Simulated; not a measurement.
# MgW: LAPW beside PAW

The same cell of MgW is computed with full-potential LAPW, frozen-core PAW and all-electron PAW on datasets made for the crystal, to set the results side by side.

Computed with an electronic-structure code (DFT PBE, scalar-relativistic, unless a step's input says otherwise).

## Step 1: The system as given

Symmetry: P2/c, No. 13, monoclinic system. The conventional cell has a = 4.680 Å, b = 5.660 Å, c = 4.920 Å, α = 90.00°, β = 90.33°, γ = 90.00°. Mg (site symmetry 2) is surrounded by 2 Mg at 3.19 Å and 8 W at 3.47 to 3.68 Å. Around W (site symmetry 2) lie 2 W at 3.21 Å and 8 Mg at 3.47 to 3.68 Å.

Coordinates:

```xyz
4
Lattice="4.6800 0.0000 0.0000 0.0000 5.6600 0.0000 -0.0283 0.0000 4.9199" Properties=species:S:1:pos:R:3 pbc="T T T"
Mg    2.3187    1.8112    3.6899
Mg    2.3329    3.8488    1.2300
W    -0.0213    4.6299    3.6899
W    -0.0071    1.0301    1.2300
```

The geometry is a database entry used as it stands. It may stem from high pressure or temperature, or be incomplete, so it serves as a test cell.

Atoms are numbered in the order of the input: Mg1, Mg2, W3, W4.

## Step 2: Full-potential LAPW

The input, input.yaml:

```yaml
crystal:
  lattice:
    - [4.68, 0.0, 0.0]
    - [0.0, 5.66, 0.0]
    - [-0.02834, 0.0, 4.91992]
  atoms:
    - { symbol: Mg, position: [0.5, 0.32, 0.75] }
    - { symbol: Mg, position: [0.5, 0.68, 0.25] }
    - { symbol: W, position: [0.0, 0.818, 0.75] }
    - { symbol: W, position: [0.0, 0.182, 0.25] }
kpoints:
  mp_grid: { grid: [7, 6, 7] }
  band_path:
    path:
      - [0.0, 0.0, 0.0]
      - [0.0, 0.5, 0.0]
      - [0.0, 0.5, 0.5]
      - [0.0, 0.0, 0.5]
      - [0.0, 0.0, 0.0]
      - [-0.5, 0.0, 0.5]
      - [-0.5, 0.5, 0.5]
      - [0.0, 0.5, 0.0]
      - [-0.5, 0.5, 0.0]
    npoints: 8
scf:
  occupations: { method: fermi_dirac, width: 0.05 }
hamiltonian:
  xc: pbe
  pseudopotentials: { kind: all_electron, lapw: { basis_error: 0.001 } }
output:
  forces: true
  stress: true
  eigenvalues: true
  fatbands: true
  populations: true
  dos: { projected: true, de: 0.2, e_range: [-14, 8] }
```

Output, cut to the lines that bear on the results:

```text
Mg: projections on atomic orbitals take those of the free atom 1s2 2s2 2p6 3s2, of charge +0.00 (hamiltonian.pseudopotentials.projection_atoms)
W: projections on atomic orbitals take those of the free atom 1s2 2s2 2p6 3s2 3p6 3d10 4s2 4p6 4d10 4f14 5s2 5p6 5d4 6s2, of charge +0.00 (hamiltonian.pseudopotentials.projection_atoms)
LAPW: plane waves up to 7.038 Å⁻¹, error target 1.0e-3 eV per atom; small_component_spin mean_spin; Mg in spheres of 1.597 Å, 10 of its electrons in bands, Dirac shells []; W in spheres of 1.604 Å, 38 of its electrons in bands, Dirac shells []
[...]
Pseudopotentials: kind: all_electron
Pseudopotential: Mg, LAPW, valence charge 10, Koelling and Harmon's equation, gaussian nucleus
Pseudopotential: W, LAPW, valence charge 38, Koelling and Harmon's equation, gaussian nucleus
Functional definition: PBE
[...]
Crystal: 4 atoms, lattice volume = 130.323 Å³
Basis set: ecut = 188.70726597693994 eV, 781 PW (Γ), exchange–correlation at level 2
Bands: 58, of which v1, the nominal top of the filled ones, is band 48 counted from 1 (47 counted from 0)
Symmetry: 4 space group operations
Space group: P2/c (ITA 13), of the structure as read, at distance tolerance 5.1e-5 Å
k-points: 100 of 294
[...]
SCF iter   1: F=—  HF=-889297.743066 eV  |F-HF|=—  |Δ(HF+E_count)|=         —  Δρ=2.09e-2  dr2=1.31e0  ethr=1.37e-3  ⟨swp⟩=2.0  Hψ=36600  notcnv=0
[...]
the basis was enlarged: its passes take 764.6 KiB over the memory plan, 1 of 1 planned eigensolver slots
[...]
SCF iter  12: F=-889297.281517 eV  HF=-889297.281517 eV  |F-HF|=4.90e-8  |Δ(HF+E_count)|=   2.86e-8  Δρ=3.35e-6  dr2=4.39e-8  ethr=3.30e-10  ⟨swp⟩=2.0  Hψ=17310  notcnv=0
[...]
NSCF: frozen V_eff on 65 k-points
SCF converged after 12 iterations
Free energy (F): -889297.281517 eV
[...]
E sigma→0 (E₀):  -889297.261672 eV
Entropy (-TS):   -0.039690 eV (-9.922 meV/atom)
Fermi energy:    7.232543 eV
[...]
--- Forces (eV/Å), atoms counted from 1 ---
  atom   1  Mg     0.00000000    -0.60374534    -0.00000000
  atom   2  Mg     0.00000000     0.60374534     0.00000000
  atom   3  W      0.00000000     2.81073419    -0.00000000
  atom   4  W      0.00000000    -2.81073419     0.00000000
[...]
--- Stress (GPa, compression-positive) ---
      -16.238629       0.000000       0.104751
        0.000000     -22.182019      -0.000000
        0.104751      -0.000000     -23.304262
  P = ⅓ Tr σ = -20.5750 GPa (-205.750 kbar)
--- Band table (eV; the first three rows and the last of 100) ---
[...]
--- Löwdin populations: 4 sites ---
  site symbol       q [e]
     0     Mg     11.1280
     1     Mg     11.1280
     2      W     74.3149
     3      W     74.3149
  spilling = 0.006479 (of n_electrons = 172.000000)
```

Run time: 3 min. Hardware: 1 thread, shared host.

In short: pressure -20.57 GPa; no gap; largest force 2.811 eV/Å.

Levels at the path's labelled points, in eV from the Fermi level:

| point | band 45 | band 46 | band 47 | band 48 | band 49 | band 50 | band 51 |
| --- | --- | --- | --- | --- | --- | --- | --- |
| Γ | -0.85 | -0.42 | -0.39 | -0.34 | 0.51 | 0.77 | 1.20 |
| Z | -0.72 | -0.27 | -0.25 | -0.13 | -0.06 | 0.08 | 0.61 |
| D | -0.80 | -0.80 | -0.66 | -0.66 | 0.25 | 0.25 | 0.80 |
| B | -0.56 | -0.56 | -0.51 | -0.51 | 0.36 | 0.36 | 0.69 |
| Γ | -0.85 | -0.42 | -0.39 | -0.34 | 0.51 | 0.77 | 1.20 |
| A | -0.82 | -0.82 | -0.75 | -0.75 | 0.41 | 0.41 | 0.93 |
| E | -0.56 | -0.56 | -0.10 | -0.10 | 0.32 | 0.32 | 0.42 |
| Z | -0.72 | -0.27 | -0.25 | -0.13 | -0.06 | 0.08 | 0.61 |
| C2 | -0.76 | -0.74 | -0.65 | 0.05 | 0.16 | 0.25 | 0.54 |

## Step 3: Frozen-core PAW

input.yaml, as its differences from that of step 2:

```diff
@@ -28,3 +28,3 @@
   xc: pbe
-  pseudopotentials: { kind: all_electron, lapw: { basis_error: 0.001 } }
+  pseudopotentials: { kind: paw }
 output:
@@ -33,4 +33,5 @@
   eigenvalues: true
-  fatbands: true
+  efg: { contact_densities: true }
   populations: true
+  bader: true
   dos: { projected: true, de: 0.2, e_range: [-14, 8] }
```

Output:

```text
W: output.efg is read without spin–orbit coupling, which moves field gradients at and beside such atoms by some per cent and up to a factor of two; PAW files take it under magnetization.noncollinear and magnetization.spin_orbit
Engine: dft
Pseudopotentials: kind: paw
Pseudopotential: Mg, paw, valence charge 10, recommended cutoff 420 eV (normal)
Pseudopotential: W, paw, valence charge 14, recommended cutoff 420 eV (normal)
[... 1 set-up line as earlier in the session ...]
  parameter kappa = 0.804
  parameter beta = 0.06672455060314922
  exchange = pbe_x(kappa = kappa, mu = beta*pi^2/3)
  correlation = pbe_c(beta = beta)
Crystal: 4 atoms, lattice volume = 130.323 Å³
Basis set: ecut = 420 eV, 2569 PW (Γ), exchange–correlation on 64×80×72 points (8 copies of the dense FFT grid, shifted against one another)
Bands: 29, of which v1, the nominal top of the filled ones, is band 24 counted from 1 (23 counted from 0)
[... 2 set-up lines as earlier in the session ...]
k-points: 100 of 294
Non-local potential: Mg, projectors of the file, l = 0: 3, l = 1: 2, l = 2: 1
Non-local potential: W, projectors of the file, l = 0: 3, l = 1: 2, l = 2: 2, l = 3: 1
PAW form: soft (Blöchl's): semilocal exchange-correlation on the pseudo side does not see the compensation charge
PAW one-centre angular grid: Mg, 110 points (default); XC on 64 Gauss nodes
PAW one-centre angular grid: W, 590 points (default); XC on 64 Gauss nodes
Initial density: superposition of atomic densities (neutral atoms: chi_scale 0, normalization atom), corrected by the library's trained network
Initial wavefunctions: pseudopotential atomic-orbital guess
Functional: x = pbe(κ = 0.804, μ = 0.2195149727645171), c = pbe(β = 0.06672455060314922)
SCF iter   1: F=—  HF=-24607.309435 eV  |F-HF|=—  |Δ(HF+E_count)|=         —  Δρ=3.02e-3  dr2=1.08e-2  ethr=1.77e-3  ⟨swp⟩=5.8  Hψ=11663  notcnv=0
preconditioner: auto → Kerker (q_TF=auto, 2.310 Å⁻¹)  [metal: Δε(μ)=0.019 eV  Ē_g=2.223 eV  σ=0.050 eV  W_gap=0.09  n_scr=28 (ndim 8)  ℏωp=13.0 eV  f_vac=0.000  D(μ)=4.67/eV (n_scr^D=28)]
SCF iter   2: F=—  HF=-24607.308895 eV  |F-HF|=—  |Δ(HF+E_count)|=   5.40e-4  Δρ=1.56e-3  dr2=3.16e-3  ethr=2.25e-5  ⟨swp⟩=1.4  Hψ=4116  notcnv=0
SCF iter   3: F=—  HF=-24607.309180 eV  |F-HF|=—  |Δ(HF+E_count)|=   2.85e-4  Δρ=3.30e-4  dr2=1.71e-4  ethr=6.58e-6  ⟨swp⟩=2.0  Hψ=3554  notcnv=0
SCF iter   4: F=—  HF=-24607.309226 eV  |F-HF|=—  |Δ(HF+E_count)|=   4.63e-5  Δρ=9.34e-5  dr2=1.58e-5  ethr=3.56e-7  ⟨swp⟩=2.3  Hψ=4522  notcnv=0
SCF iter   5: F=—  HF=-24607.309213 eV  |F-HF|=—  |Δ(HF+E_count)|=   1.33e-5  Δρ=3.23e-5  dr2=2.10e-6  ethr=3.30e-8  ⟨swp⟩=2.0  Hψ=5156  notcnv=0
SCF iter   6: F=—  HF=-24607.309213 eV  |F-HF|=—  |Δ(HF+E_count)|=   1.57e-7  Δρ=1.04e-5  dr2=2.91e-7  ethr=4.38e-9  ⟨swp⟩=3.0  Hψ=5530  notcnv=0
SCF iter   7: F=-24607.309213 eV  HF=-24607.309213 eV  |F-HF|=4.93e-9  |Δ(HF+E_count)|=   7.47e-9  Δρ=2.87e-6  dr2=1.90e-8  ethr=2.08e-10  ⟨swp⟩=4.3  Hψ=9942  notcnv=0
SCF 1 converged in 7 iterations: F = -24607.309213 eV  dr2 = 1.90e-8
NSCF: frozen V_eff on 65 k-points
SCF converged after 7 iterations
Free energy (F): -24607.309213 eV
Harris-Foulkes:  -24607.309213 eV  (|F-HF|=4.93e-9)
Internal energy: -24607.269418 eV  (E = F + TS)
E sigma→0 (E₀):  -24607.289315 eV
Entropy (-TS):   -0.039795 eV (-9.949 meV/atom)
Fermi energy:    5.732178 eV
--- Per-component energies (eV) ---
  E_band       = -1324.443818
  E_kinetic    = 1015.255473
  E_local      = -5827.534284  (includes V_loc(G=0)·N_el)
  E_nonlocal   = 197.941565
  E_hartree    = 2062.192039
  E_xc         = -571.326297
  E_vxc        = -525.114559  (∫ρ·V_xc dr)
  E_paw        = -17711.288615  (= ΣΔE_a)
  E_vpaw       = -309.378642  (= ΣTr[D̂ρ^β])
  E_aug_tail   = -0.000124  (compensation charges beyond the density's cutoff)
  E_ewald      = -3772.509176
  E_smearing   = -0.039795  (= −TS)
  E_closure    = 0.000000  (closes the sum)
  Σ components = -24607.309213   (vs F -24607.309213, Δ=0.00e0)
--- Forces (eV/Å), atoms counted from 1 ---
  atom   1  Mg     0.00000000    -0.60390058     0.00000000
  atom   2  Mg     0.00000000     0.60390058    -0.00000000
  atom   3  W      0.00000000     2.80677753    -0.00000000
  atom   4  W      0.00000000    -2.80677753     0.00000000
  max |Σ_I F_I| component: 0.00e0 eV/Å
--- Stress (GPa, compression-positive) ---
      -16.243909      -0.000000       0.104618
       -0.000000     -22.178423      -0.000000
        0.104618      -0.000000     -23.293288
  P = ⅓ Tr σ = -20.5719 GPa (-205.719 kbar)
--- PAW observables at the nuclei: V_zz in 10²¹ V/m², potentials from the cell's mean, atoms counted from 1 ---
  atom   1  Mg V_zz =    +0.196649   η = 0.8832   by run symmetry: allowed
            electrostatic potential = -1100.220663 V   contact ρ = 7799.342298 e/Å³
  atom   2  Mg V_zz =    +0.196649   η = 0.8832   by run symmetry: allowed
            electrostatic potential = -1100.220663 V   contact ρ = 7799.342298 e/Å³
  atom   3  W  V_zz =   +10.554110   η = 0.3619   by run symmetry: allowed
            electrostatic potential = -14798.581200 V   contact ρ = 8822051.761748 e/Å³
  atom   4  W  V_zz =   +10.554110   η = 0.3619   by run symmetry: allowed
            electrostatic potential = -14798.581200 V   contact ρ = 8822051.761748 e/Å³
--- Band table (eV; the first three rows and the last of 100) ---
  k-point 0: bands = ["-70.2572", "-70.2563", "-68.6700", "-68.6638", "-37.0208", "-37.0161", "-37.0122", "-37.0105", "-37.0009", "-36.9995", "-32.8636", "-32.8487", "-32.7816", "-32.7797", "-32.7212", "-32.6899", "0.4049", "3.8744", "4.5270", "4.7020", "4.8856", "5.3132", "5.3433", "5.3898", "6.2421", "6.4968", "6.9325", "7.2049", "7.3985"]
  k-point 1: bands = ["-70.2571", "-70.2563", "-68.6697", "-68.6641", "-37.0207", "-37.0166", "-37.0118", "-37.0105", "-37.0008", "-36.9996", "-32.8629", "-32.8494", "-32.7825", "-32.7813", "-32.7182", "-32.6905", "0.5495", "3.9263", "4.5818", "4.6037", "4.7763", "5.2810", "5.2954", "5.4028", "6.2534", "6.2553", "6.5650", "7.1996", "7.3251"]
  k-point 2: bands = ["-70.2570", "-70.2565", "-68.6689", "-68.6649", "-37.0204", "-37.0177", "-37.0112", "-37.0104", "-37.0006", "-36.9998", "-32.8608", "-32.8515", "-32.7846", "-32.7845", "-32.7111", "-32.6928", "0.9767", "3.5513", "4.2916", "4.8017", "4.9813", "5.1539", "5.2144", "5.3812", "6.0116", "6.2412", "6.2766", "7.0635", "7.2927"]
  k-point 99: bands = ["-70.2571", "-70.2563", "-68.6697", "-68.6641", "-37.0207", "-37.0166", "-37.0118", "-37.0106", "-37.0009", "-36.9997", "-32.8638", "-32.8507", "-32.7812", "-32.7809", "-32.7194", "-32.6909", "2.7639", "2.8655", "3.8827", "4.0640", "4.9526", "5.0307", "5.3139", "5.5480", "5.9447", "6.1011", "6.2524", "6.3433", "6.7679"]
--- Löwdin populations: 4 sites ---
  site symbol       q [e]
     0     Mg      9.1284
     1     Mg      9.1284
     2      W     14.3273
     3      W     14.3273
  spilling = 0.022680 (of n_electrons = 48.000000)
--- Bader charges: 4 sites ---
  site symbol  charge [e]  shift [e]
     0     Mg      0.9599     0.0001
     1     Mg      0.9599     0.0001
     2      W     -0.9599     0.0001
     3      W     -0.9599     0.0001
  estimated error of the sums over rays = 4.2e-4 e
```

It took 52 s on 1 thread, shared host.

In short: pressure -20.57 GPa; no gap; largest force 2.807 eV/Å; Vzz Mg1 0.20 (η = 0.88), W3 10.55 (η = 0.36) (10²¹ V/m²).

| atom | Bader charge (e) | basin volume (Å³) |
| --- | --- | --- |
| Mg1 | +0.96 | 16.53 |
| W3 | -0.96 | 48.63 |

## Step 4: All-electron PAW on datasets made for the crystal

input.yaml, as its differences from that of step 3:

```diff
@@ -28,3 +28,3 @@
   xc: pbe
-  pseudopotentials: { kind: paw }
+  pseudopotentials: { kind: all_electron, datasets: crystal }
 output:
@@ -34,4 +34 @@
   efg: { contact_densities: true }
-  populations: true
-  bader: true
-  dos: { projected: true, de: 0.2, e_range: [-14, 8] }
```

Output, cut to the lines that bear on the results:

```text
[...]
band count auto-derived: 15 (N_el = 16.0; filled up to band 8; 12 by the electrons, moments and atoms)
W: output.efg is read without spin–orbit coupling, which moves field gradients at and beside such atoms by some per cent and up to a factor of two; PAW files take it under magnetization.noncollinear and magnetization.spin_orbit
[...]
[... 1 set-up line as earlier in the session ...]
Pseudopotential: Mg, paw, valence charge 2, recommended cutoff 240 eV (normal), Koelling and Harmon's equation, gaussian nucleus
Pseudopotential: W, paw, valence charge 14, recommended cutoff 240 eV (normal), Koelling and Harmon's equation, gaussian nucleus
[... 1 set-up line as earlier in the session ...]
[...]
Crystal: 4 atoms, lattice volume = 130.323 Å³
Basis set: ecut = 240 eV, 1113 PW (Γ), exchange–correlation on 48×60×50 points (8 copies of the dense FFT grid, shifted against one another)
[...]
  P = ⅓ Tr σ = -20.5761 GPa (-205.761 kbar)
  It holds what live shells' own plane waves past their cutoff add
--- PAW observables at the nuclei: V_zz in 10²¹ V/m², potentials from the cell's mean, atoms counted from 1 ---
  atom   1  Mg V_zz =    +0.199397   η = 0.8882   by run symmetry: allowed
            electrostatic potential = -1100.253536 V   contact ρ = 7803.733699 e/Å³
  atom   2  Mg V_zz =    +0.199397   η = 0.8882   by run symmetry: allowed
            electrostatic potential = -1100.253536 V   contact ρ = 7803.733699 e/Å³
  atom   3  W  V_zz =   +10.551485   η = 0.3584   by run symmetry: allowed
            electrostatic potential = -14798.811303 V   contact ρ = 8817716.513661 e/Å³
  atom   4  W  V_zz =   +10.551485   η = 0.3584   by run symmetry: allowed
            electrostatic potential = -14798.811303 V   contact ρ = 8817716.513661 e/Å³
--- Band table (eV; the first three rows and the last of 100) ---
  k-point 0: bands = ["1.9030", "5.3730", "6.0262", "6.2004", "6.3859", "6.8118", "6.8435", "6.8904", "7.7432", "7.9986", "8.4317", "8.7054", "8.9001"]
[...]
```

Run time: 40 s. Hardware: 1 thread, shared host.

In short: pressure -20.58 GPa; no gap; largest force 2.810 eV/Å; Vzz Mg1 0.20 (η = 0.89), W3 10.55 (η = 0.36) (10²¹ V/m²).

| atom | contact density (e/Å³) |
| --- | --- |
| Mg1 | 7803.734 |
| W3 | 8817717 |

## Step 5: Side by side

| method | pressure (GPa) | largest force (eV/Å) | Vzz Mg1 (10²¹ V/m²) | Vzz W3 (10²¹ V/m²) | SCF cycles, all passes |
| --- | --- | --- | --- | --- | --- |
| LAPW | -20.57 | 2.811 | – | – | 12 |
| PAW | -20.57 | 2.807 | 0.20 | 10.55 | 7 |
| crystal datasets | -20.58 | 2.810 | 0.20 | 10.55 | 11 |

## Step 6: Summary of results

```
           quantity                                                 value
           pressure  LAPW -20.57, PAW -20.57, crystal datasets -20.58 GPa
         gap (LAPW)                                                  none
      largest force    LAPW 2.811, PAW 2.807, crystal datasets 2.810 eV/Å
Bader charges (PAW)                                 Mg1 +0.96, W3 -0.96 e
```

At this geometry the cell is under tension of 20.6 GPa, so it would shrink if let go. There is no gap at this level; the crystal is a metal here. Within 0.3 eV of the Fermi level the largest projected share is W 5d (93 %). The projection holds only the free atom's occupied shells (Mg 3s, W 6s, W 5d in this range). The field gradient at W3, the largest by crystal datasets, is 10.55 by PAW and 10.55 by crystal datasets (10²¹ V/m²), within 5 %. Spin–orbit coupling is left out, which moves gradients at and beside heavy atoms by some per cent and at worst by a factor of two. PAW lies less than 0.01 GPa from LAPW in pressure. The forces differ by at most 4 meV/Å in a component, on a largest force of 2.811 eV/Å. The price, with the outputs that each input asks for: 3 min for LAPW against 52 s for PAW, about 3 to one. Spin-orbit coupling is left out, though the cell holds W; in elements this heavy it can shift bands and gaps by tenths of an eV.
